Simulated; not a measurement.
# GeH₂Br (quartet): PBE, r2SCAN, PBE0, B3LYP, wB97M-V, B2PLYP over vertical spin and charge gaps, cc-pVTZ

How well do these functionals follow the top wave-function level for GeH₂Br (quartet) over vertical spin and charge gaps?

Computed with an electronic-structure code, Gaussian basis. Level: cc-pVTZ, all electrons in the functionals, frozen cores in the correlation of double hybrids and RPA.

Plan: PBE, r2SCAN, PBE0, B3LYP, wB97M-V, B2PLYP, at charge 0, quartet; charge 0, doublet; charge 0, sextet; charge 1, triplet; charge 1, quintet.

8 further runs of the same task are left out: 2 for a known fault of the program, 1 that didn't finish, 5 set aside as unsound or not needed.

## (1) The system

The geometry is a PBE0/def2-TZVP stationary point (not a proven minimum). No spin-orbit coupling is included. The filled d shell of Ge, Br may be among the frozen orbitals whatever the setting's name suggests; the logs give the count.

4 atoms, charge 0, spin multiplicity 4.

Atoms are counted from 1 here; the program's logs count them from 0.

Bond lengths: Ge1–Br2 2.790 Å, Ge1–H3 1.574 Å, Ge1–H4 1.646 Å. Angles: Br2–Ge1–H3 155.4°, Br2–Ge1–H4 44.3°, H3–Ge1–H4 111.1°.

Geometry (Å):

```xyz
4
charge 0, multiplicity 4
Ge    0.00000    0.46111    0.62755
Br    0.00000    0.41760   -2.16259
H     0.00001   -0.17265    2.06822
H    -0.00001   -0.70607   -0.53317
```

No dispersion term is added; wB97M-V holds VV10 nonlocal correlation. B3LYP takes the VWN-RPA correlation.

The geometry shown and the zero of energy belong to the point charge 0, quartet. The yardstick, UCCSDT(Q), and other wave-function levels (R restricted, U unrestricted, valence and pair active spaces) come from earlier runs.

## (2) PBE, charge 0, quartet

Input file in.yaml:

```yaml
crystal:
  periodic: [false, false, false]
  atoms:
    - {symbol: Ge, position_ang: [-0.000002, 0.461112, 0.627548]}
    - {symbol: Br, position_ang: [-0.000001, 0.417603, -2.162594]}
    - {symbol: H, position_ang: [0.000013, -0.172647, 2.068221]}
    - {symbol: H, position_ang: [-0.000010, -0.706068, -0.533175]}
basis:
  gaussian: {orbitals: cc-pVTZ}
magnetization: {spin_polarized: true, initial_magnetization: 3}
hamiltonian: {xc: {name: PBE}}
output: {orbitals: {seedname: orbitals}}
```

Command:

```console
$ dft run in.yaml --threads 2 --pin off --events-out ev --progress --plain --max-ram 24576MiB --backend cuda --devices 0, --max-vram 18GiB
```

The program printed, shortened:

```text
Functional definition: PBE
  name "PBE"
  cite "Perdew, Burke & Ernzerhof, Phys. Rev. Lett. 77, 3865 (1996) doi:10.1103/PhysRevLett.77.3865"
  parent pbe
[...]
851 factors; their error is unknown
[...]
mean field -126576.72628085 eV, -4651.6088940348 hartree, gradient 9.5e-6 eV, S^2 3.753295; 1 other end points of the search recorded, 0 dependent functions left out
reference -126576.72631652 eV, -4651.6088953456 hartree; 36, 33 occupied and 78, 81 virtual orbitals, 851 factors
Total energy: -126576.72631652 eV, -4651.6088953456 hartree
```

It took 9 s on 1 × H100 (card shared with other runs) with 2 threads of AMD EPYC 7R13, shared host; peak host memory 0.77 GiB.

From the report: ⟨S²⟩ of the determinant 3.753 (pure quartet: 3.75).

## (3) PBE, charge 0, doublet

in.yaml: that of step 2 with these lines changed.

```diff
@@ -9,3 +9,3 @@
   gaussian: {orbitals: cc-pVTZ}
-magnetization: {spin_polarized: true, initial_magnetization: 3}
+magnetization: {spin_polarized: true, initial_magnetization: 1}
 hamiltonian: {xc: {name: PBE}}
```

The command is unchanged.

The program printed, shortened:

```text
Functional definition: PBE
  name "PBE"
  cite "Perdew, Burke & Ernzerhof, Phys. Rev. Lett. 77, 3865 (1996) doi:10.1103/PhysRevLett.77.3865"
  parent pbe
[...]
851 factors; their error is unknown
[...]
mean field -126577.36454365 eV, -4651.6323497600 hartree, gradient 5.5e-6 eV, S^2 0.752809; 8 other end points of the search recorded, 0 dependent functions left out
reference -126577.36457688 eV, -4651.6323509812 hartree; 35, 34 occupied and 79, 80 virtual orbitals, 851 factors
Total energy: -126577.36457688 eV, -4651.6323509812 hartree
```

Wall time 16 s (1 × H100 (card shared with other runs) with 2 threads of AMD EPYC 7R13, shared host); peak host memory 0.77 GiB.

From the report: ⟨S²⟩ of the determinant 0.753 (pure doublet: 0.75).

From charge 0, quartet: -0.638 eV.

## (4) PBE, charge 0, sextet

in.yaml: that of step 3 with these lines changed.

```diff
@@ -9,3 +9,3 @@
   gaussian: {orbitals: cc-pVTZ}
-magnetization: {spin_polarized: true, initial_magnetization: 1}
+magnetization: {spin_polarized: true, initial_magnetization: 5}
 hamiltonian: {xc: {name: PBE}}
```

Same command.

The program printed, shortened:

```text
Functional definition: PBE
  name "PBE"
  cite "Perdew, Burke & Ernzerhof, Phys. Rev. Lett. 77, 3865 (1996) doi:10.1103/PhysRevLett.77.3865"
  parent pbe
[...]
851 factors; their error is unknown
[...]
mean field -126569.48701090 eV, -4651.3428557708 hartree, gradient 9.2e-6 eV, S^2 8.754021; 9 other end points of the search recorded, 0 dependent functions left out
reference -126569.48704919 eV, -4651.3428571782 hartree; 37, 32 occupied and 77, 82 virtual orbitals, 851 factors
Total energy: -126569.48704919 eV, -4651.3428571782 hartree
```

Run time: 8 s. Hardware: 1 × H100 (card shared with other runs) with 2 threads of AMD EPYC 7R13, shared host; peak host memory 0.78 GiB.

From the report: ⟨S²⟩ of the determinant 8.754 (pure sextet: 8.75).

From charge 0, quartet: +7.239 eV.

## (5) PBE, charge 1, triplet

in.yaml: that of step 4 with these lines changed.

```diff
@@ -9,3 +9,4 @@
   gaussian: {orbitals: cc-pVTZ}
-magnetization: {spin_polarized: true, initial_magnetization: 5}
+total_charge: 1
+magnetization: {spin_polarized: true, initial_magnetization: 2}
 hamiltonian: {xc: {name: PBE}}
```

The command is unchanged.

The program printed, shortened:

```text
Functional definition: PBE
  name "PBE"
  cite "Perdew, Burke & Ernzerhof, Phys. Rev. Lett. 77, 3865 (1996) doi:10.1103/PhysRevLett.77.3865"
  parent pbe
[...]
851 factors; their error is unknown
[...]
mean field -126568.97020523 eV, -4651.3238635129 hartree, gradient 7.1e-5 eV, S^2 2.004579; 4 other end points of the search recorded, 0 dependent functions left out
reference -126568.97024076 eV, -4651.3238648184 hartree; 35, 33 occupied and 79, 81 virtual orbitals, 851 factors
Total energy: -126568.97024076 eV, -4651.3238648184 hartree
```

It took 16 s on 1 × H100 (card shared with other runs) with 2 threads of AMD EPYC 7R13, shared host; peak host memory 0.77 GiB.

From the report: ⟨S²⟩ of the determinant 2.005 (pure triplet: 2.00).

From charge 0, quartet: +7.756 eV.

## (6) PBE, charge 1, quintet

in.yaml: that of step 5 with these lines changed.

```diff
@@ -10,3 +10,3 @@
 total_charge: 1
-magnetization: {spin_polarized: true, initial_magnetization: 2}
+magnetization: {spin_polarized: true, initial_magnetization: 4}
 hamiltonian: {xc: {name: PBE}}
```

Same command.

The program printed, shortened:

```text
Functional definition: PBE
  name "PBE"
  cite "Perdew, Burke & Ernzerhof, Phys. Rev. Lett. 77, 3865 (1996) doi:10.1103/PhysRevLett.77.3865"
  parent pbe
[...]
851 factors; their error is unknown
[...]
mean field -126565.97935534 eV, -4651.2139518069 hartree, gradient 1.0e-5 eV, S^2 6.004447; 4 other end points of the search recorded, 0 dependent functions left out
reference -126565.97939363 eV, -4651.2139532140 hartree; 36, 32 occupied and 78, 82 virtual orbitals, 851 factors
Total energy: -126565.97939363 eV, -4651.2139532140 hartree
```

It took 5.5 s on 1 × H100 (card shared with other runs) with 2 threads of AMD EPYC 7R13, shared host; peak host memory 0.76 GiB.

From the report: ⟨S²⟩ of the determinant 6.004 (pure quintet: 6.00).

From charge 0, quartet: +10.747 eV.

## (7) r2SCAN, charge 0, quartet

in.yaml: that of step 6 with these lines changed.

```diff
@@ -9,5 +9,3 @@
   gaussian: {orbitals: cc-pVTZ}
-total_charge: 1
-magnetization: {spin_polarized: true, initial_magnetization: 4}
-hamiltonian: {xc: {name: PBE}}
-output: {orbitals: {seedname: orbitals}}
+magnetization: {spin_polarized: true, initial_magnetization: 3}
+hamiltonian: {xc: {name: r2SCAN}}
```

Same command.

The program printed, shortened:

```text
Functional definition: r2SCAN
  name "r2SCAN"
  cite "Furness, Kaplan, Ning, Perdew & Sun, J. Phys. Chem. Lett. 11, 8208 (2020) doi:10.1021/acs.jpclett.0c02405"
  cite "Furness, Kaplan, Ning, Perdew & Sun, J. Phys. Chem. Lett. 11, 9248 (2020) doi:10.1021/acs.jpclett.0c03077"
  parent r2scan
[...]
851 factors; their error is unknown
[...]
mean field -126595.26112937 eV, -4652.2900371544 hartree, gradient 2.6e-5 eV, S^2 3.758755; 0 other end points of the search recorded, 0 dependent functions left out
reference -126595.26114192 eV, -4652.2900376157 hartree; 36, 33 occupied and 78, 81 virtual orbitals, 851 factors
Total energy: -126595.26114192 eV, -4652.2900376157 hartree
```

Wall time 12 s (1 × H100 (card shared with other runs) with 2 threads of AMD EPYC 7R13, shared host); peak host memory 0.79 GiB.

From the report: ⟨S²⟩ of the determinant 3.759 (pure quartet: 3.75).

## (8) r2SCAN, charge 0, doublet

in.yaml: that of step 7 with these lines changed.

```diff
@@ -9,3 +9,3 @@
   gaussian: {orbitals: cc-pVTZ}
-magnetization: {spin_polarized: true, initial_magnetization: 3}
+magnetization: {spin_polarized: true, initial_magnetization: 1}
 hamiltonian: {xc: {name: r2SCAN}}
```

Launched as before.

The program printed, shortened:

```text
Functional definition: r2SCAN
  name "r2SCAN"
  cite "Furness, Kaplan, Ning, Perdew & Sun, J. Phys. Chem. Lett. 11, 8208 (2020) doi:10.1021/acs.jpclett.0c02405"
  cite "Furness, Kaplan, Ning, Perdew & Sun, J. Phys. Chem. Lett. 11, 9248 (2020) doi:10.1021/acs.jpclett.0c03077"
  parent r2scan
[...]
851 factors; their error is unknown
[...]
mean field -126595.62936338 eV, -4652.3035695046 hartree, gradient 1.3e-5 eV, S^2 1.027860; 9 other end points of the search recorded, 0 dependent functions left out
reference -126595.62937553 eV, -4652.3035699512 hartree; 35, 34 occupied and 79, 80 virtual orbitals, 851 factors
Total energy: -126595.62937553 eV, -4652.3035699512 hartree
```

Run time: 11 s. Hardware: 1 × H100 (card shared with other runs) with 2 threads of AMD EPYC 7R13, shared host; peak host memory 0.8 GiB.

From the report: ⟨S²⟩ of the determinant 1.028 (pure doublet: 0.75).

From charge 0, quartet: -0.368 eV.

## (9) r2SCAN, charge 0, sextet

in.yaml: that of step 8 with these lines changed.

```diff
@@ -9,3 +9,3 @@
   gaussian: {orbitals: cc-pVTZ}
-magnetization: {spin_polarized: true, initial_magnetization: 1}
+magnetization: {spin_polarized: true, initial_magnetization: 5}
 hamiltonian: {xc: {name: r2SCAN}}
```

The command is unchanged.

The program printed, shortened:

```text
Functional definition: r2SCAN
  name "r2SCAN"
  cite "Furness, Kaplan, Ning, Perdew & Sun, J. Phys. Chem. Lett. 11, 8208 (2020) doi:10.1021/acs.jpclett.0c02405"
  cite "Furness, Kaplan, Ning, Perdew & Sun, J. Phys. Chem. Lett. 11, 9248 (2020) doi:10.1021/acs.jpclett.0c03077"
  parent r2scan
[...]
851 factors; their error is unknown
[...]
mean field -126588.03308237 eV, -4652.0244113264 hartree, gradient 8.2e-6 eV, S^2 8.759231; 9 other end points of the search recorded, 0 dependent functions left out
reference -126588.03309525 eV, -4652.0244117998 hartree; 37, 32 occupied and 77, 82 virtual orbitals, 851 factors
Total energy: -126588.03309525 eV, -4652.0244117998 hartree
```

Run time: 16 s. Hardware: 1 × H100 (card shared with other runs) with 2 threads of AMD EPYC 7R13, shared host; peak host memory 0.81 GiB.

From the report: ⟨S²⟩ of the determinant 8.759 (pure sextet: 8.75).

From charge 0, quartet: +7.228 eV.

## (10) r2SCAN, charge 1, triplet

in.yaml: that of step 9 with these lines changed.

```diff
@@ -9,3 +9,4 @@
   gaussian: {orbitals: cc-pVTZ}
-magnetization: {spin_polarized: true, initial_magnetization: 5}
+total_charge: 1
+magnetization: {spin_polarized: true, initial_magnetization: 2}
 hamiltonian: {xc: {name: r2SCAN}}
```

The command is unchanged.

The program printed, shortened:

```text
Functional definition: r2SCAN
  name "r2SCAN"
  cite "Furness, Kaplan, Ning, Perdew & Sun, J. Phys. Chem. Lett. 11, 8208 (2020) doi:10.1021/acs.jpclett.0c02405"
  cite "Furness, Kaplan, Ning, Perdew & Sun, J. Phys. Chem. Lett. 11, 9248 (2020) doi:10.1021/acs.jpclett.0c03077"
  parent r2scan
[...]
851 factors; their error is unknown
[...]
mean field -126587.21972134 eV, -4651.9945208599 hartree, gradient 1.9e-5 eV, S^2 2.012665; 0 other end points of the search recorded, 0 dependent functions left out
reference -126587.21973429 eV, -4651.9945213359 hartree; 35, 33 occupied and 79, 81 virtual orbitals, 851 factors
Total energy: -126587.21973429 eV, -4651.9945213359 hartree
```

Run time: 12 s. Hardware: 1 × H100 (card shared with other runs) with 2 threads of AMD EPYC 7R13, shared host; peak host memory 0.78 GiB.

From the report: ⟨S²⟩ of the determinant 2.013 (pure triplet: 2.00).

From charge 0, quartet: +8.041 eV.

## (11) r2SCAN, charge 1, quintet

in.yaml: that of step 10 with these lines changed.

```diff
@@ -10,3 +10,3 @@
 total_charge: 1
-magnetization: {spin_polarized: true, initial_magnetization: 2}
+magnetization: {spin_polarized: true, initial_magnetization: 4}
 hamiltonian: {xc: {name: r2SCAN}}
```

Launched as before.

The program printed, shortened:

```text
Functional definition: r2SCAN
  name "r2SCAN"
  cite "Furness, Kaplan, Ning, Perdew & Sun, J. Phys. Chem. Lett. 11, 8208 (2020) doi:10.1021/acs.jpclett.0c02405"
  cite "Furness, Kaplan, Ning, Perdew & Sun, J. Phys. Chem. Lett. 11, 9248 (2020) doi:10.1021/acs.jpclett.0c03077"
  parent r2scan
[...]
851 factors; their error is unknown
[...]
mean field -126584.49374074 eV, -4651.8943429206 hartree, gradient 9.0e-6 eV, S^2 6.010981; 4 other end points of the search recorded, 0 dependent functions left out
reference -126584.49375432 eV, -4651.8943434196 hartree; 36, 32 occupied and 78, 82 virtual orbitals, 851 factors
Total energy: -126584.49375432 eV, -4651.8943434196 hartree
```

It took 6.5 s on 1 × H100 (card shared with other runs) with 2 threads of AMD EPYC 7R13, shared host; peak host memory 0.81 GiB.

From the report: ⟨S²⟩ of the determinant 6.011 (pure quintet: 6.00).

From charge 0, quartet: +10.767 eV.

## (12) PBE0, charge 0, quartet

in.yaml: that of step 11 with these lines changed.

```diff
@@ -9,4 +9,4 @@
   gaussian: {orbitals: cc-pVTZ}
-total_charge: 1
-magnetization: {spin_polarized: true, initial_magnetization: 4}
-hamiltonian: {xc: {name: r2SCAN}}
+magnetization: {spin_polarized: true, initial_magnetization: 3}
+hamiltonian: {xc: {name: PBE0}}
+output: {orbitals: {seedname: orbitals}}
```

Same command.

The program printed, shortened:

```text
Functional definition: PBE0
  name "PBE0"
  cite "Adamo & Barone, J. Chem. Phys. 110, 6158 (1999) doi:10.1063/1.478522"
  cite "Perdew, Burke & Ernzerhof, Phys. Rev. Lett. 77, 3865 (1996) doi:10.1103/PhysRevLett.77.3865"
  parent pbe
[...]
714 factors; integrals over basis functions are off by at most 8.0e-4 eV
[...]
mean field -126580.57121691 eV, -4651.7501928288 hartree, gradient 8.6e-5 eV, S^2 3.756921; 0 other end points of the search recorded, 0 dependent functions left out
reference -126580.57124382 eV, -4651.7501938176 hartree; 36, 33 occupied and 78, 81 virtual orbitals, 714 factors
Total energy: -126580.57124382 eV, -4651.7501938176 hartree
```

Wall time 9 s (1 × H100 (card shared with other runs) with 2 threads of AMD EPYC 7R13, shared host); peak host memory 0.77 GiB.

From the report: ⟨S²⟩ of the determinant 3.757 (pure quartet: 3.75).

## (13) PBE0, charge 0, doublet

in.yaml: that of step 12 with these lines changed.

```diff
@@ -9,3 +9,3 @@
   gaussian: {orbitals: cc-pVTZ}
-magnetization: {spin_polarized: true, initial_magnetization: 3}
+magnetization: {spin_polarized: true, initial_magnetization: 1}
 hamiltonian: {xc: {name: PBE0}}
```

Launched as before.

The program printed, shortened:

```text
Functional definition: PBE0
  name "PBE0"
  cite "Adamo & Barone, J. Chem. Phys. 110, 6158 (1999) doi:10.1063/1.478522"
  cite "Perdew, Burke & Ernzerhof, Phys. Rev. Lett. 77, 3865 (1996) doi:10.1103/PhysRevLett.77.3865"
  parent pbe
[...]
714 factors; integrals over basis functions are off by at most 8.0e-4 eV
[...]
mean field -126581.08748940 eV, -4651.7691654927 hartree, gradient 3.0e-6 eV, S^2 0.835836; 5 other end points of the search recorded, 0 dependent functions left out
reference -126581.08751441 eV, -4651.7691664118 hartree; 35, 34 occupied and 79, 80 virtual orbitals, 714 factors
Total energy: -126581.08751441 eV, -4651.7691664118 hartree
```

It took 7 s on 1 × H100 (card shared with other runs) with 2 threads of AMD EPYC 7R13, shared host; peak host memory 0.78 GiB.

From the report: ⟨S²⟩ of the determinant 0.836 (pure doublet: 0.75).

From charge 0, quartet: -0.516 eV.

[end of part 1 of 3]
